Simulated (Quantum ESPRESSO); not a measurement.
**FeB2: band structure with PBEsol**

The system is FeB2.

```xyz
3
Lattice="3.0450 0.0000 0.0000 -1.5225 2.6370 0.0000 0.0000 0.0000 3.0350" Properties=species:S:1:pos:R:3 pbc="T T T"
Fe    0.0000    0.0000    0.0000
B     1.5225    0.8790    1.5175
B     0.0000    1.7580    1.5175
```

```
Program             : Quantum ESPRESSO 7.5
Task                : band structure
Functional          : PBEsol
Potentials or basis : GBRV 1.5 PBEsol
Cutoff              : 762 eV
Density cutoff      : 6095 eV
k mesh              : 10 × 10 × 9
Occupations         : fermi-dirac, width 0.05 eV
Spin                : collinear spin, ferromagnetic start
Starting moments    : [3.0, 0.0, 0.0] μB
Mixing beta         : 0.3
Most SCF iterations : 120
SCF threshold       : 6e-10 Ry
```

The pressure is -16.7 GPa and the band gap on the k mesh is none (metal or under the smearing width). The net moment is 2.39 μB per cell. The absolute moment is 2.51 μB per cell and the site moments are Fe +2.21; B +0.05 μB. The valence electrons inside the program's atomic spheres are Fe 14.06; B 1.35.

Stress tensor (GPa, compression positive):
```
-18.03   0.00   0.00
  0.00 -18.03   0.00
  0.00   0.00 -14.14
```

Levels at the corners of the path, in eV from the Fermi level:
Spin up:
| point | band 10 | band 11 | band 12 | band 13 | band 14 | band 15 |
| --- | --- | --- | --- | --- | --- | --- |
| Γ | -2.47 | -2.30 | 0.94 | 0.94 | 4.60 | 4.60 |
| M | -2.66 | -2.14 | -1.74 | 3.69 | 4.12 | 5.50 |
| K | -2.41 | -2.28 | -2.28 | 4.56 | 4.56 | 8.54 |
| Γ | -2.47 | -2.30 | 0.94 | 0.94 | 4.60 | 4.60 |
| A | -3.12 | -2.27 | -0.78 | -0.78 | 6.44 | 8.08 |
| L | -2.21 | -2.05 | -0.17 | 0.69 | 1.09 | 4.93 |
| H | -2.27 | -0.27 | -0.27 | -0.09 | -0.09 | 3.45 |
| A | -3.12 | -2.27 | -0.78 | -0.78 | 6.44 | 8.08 |
| L | -2.21 | -2.05 | -0.17 | 0.69 | 1.09 | 4.93 |
| M | -2.66 | -2.14 | -1.74 | 3.69 | 4.12 | 5.50 |
| K | -2.41 | -2.28 | -2.28 | 4.56 | 4.56 | 8.54 |
| H | -2.27 | -0.27 | -0.27 | -0.09 | -0.09 | 3.45 |
Spin down:
| point | band 7 | band 8 | band 9 | band 10 | band 11 | band 12 | band 13 | band 14 |
| --- | --- | --- | --- | --- | --- | --- | --- | --- |
| Γ | -3.23 | -2.55 | -2.24 | -0.34 | -0.34 | 2.30 | 2.30 | 4.86 |
| M | -3.79 | -3.17 | -2.82 | -0.61 | 0.19 | 0.66 | 3.72 | 5.12 |
| K | -8.03 | -2.21 | -2.21 | -0.19 | -0.19 | -0.09 | 5.24 | 5.24 |
| Γ | -3.23 | -2.55 | -2.24 | -0.34 | -0.34 | 2.30 | 2.30 | 4.86 |
| A | -1.73 | -1.73 | -1.04 | -1.04 | -0.50 | -0.50 | 0.26 | 6.32 |
| L | -4.92 | -4.66 | -4.42 | 0.32 | 0.47 | 1.87 | 2.33 | 2.60 |
| H | -6.41 | -4.17 | -4.17 | 0.42 | 1.67 | 1.67 | 1.70 | 1.70 |
| A | -1.73 | -1.73 | -1.04 | -1.04 | -0.50 | -0.50 | 0.26 | 6.32 |
| L | -4.92 | -4.66 | -4.42 | 0.32 | 0.47 | 1.87 | 2.33 | 2.60 |
| M | -3.79 | -3.17 | -2.82 | -0.61 | 0.19 | 0.66 | 3.72 | 5.12 |
| K | -8.03 | -2.21 | -2.21 | -0.19 | -0.19 | -0.09 | 5.24 | 5.24 |
| H | -6.41 | -4.17 | -4.17 | 0.42 | 1.67 | 1.67 | 1.70 | 1.70 |

Wall time 49 s on 2 MPI ranks on Arm Neoverse V2, with other jobs on the host, peak memory 0.26 GiB a rank.

Caveat: so large a pressure means that the cell lies far from this level's equilibrium, or that cutoff or potentials fall short; a cell with one magnetic atom can't hold antiferromagnetic order, which such compounds often take.
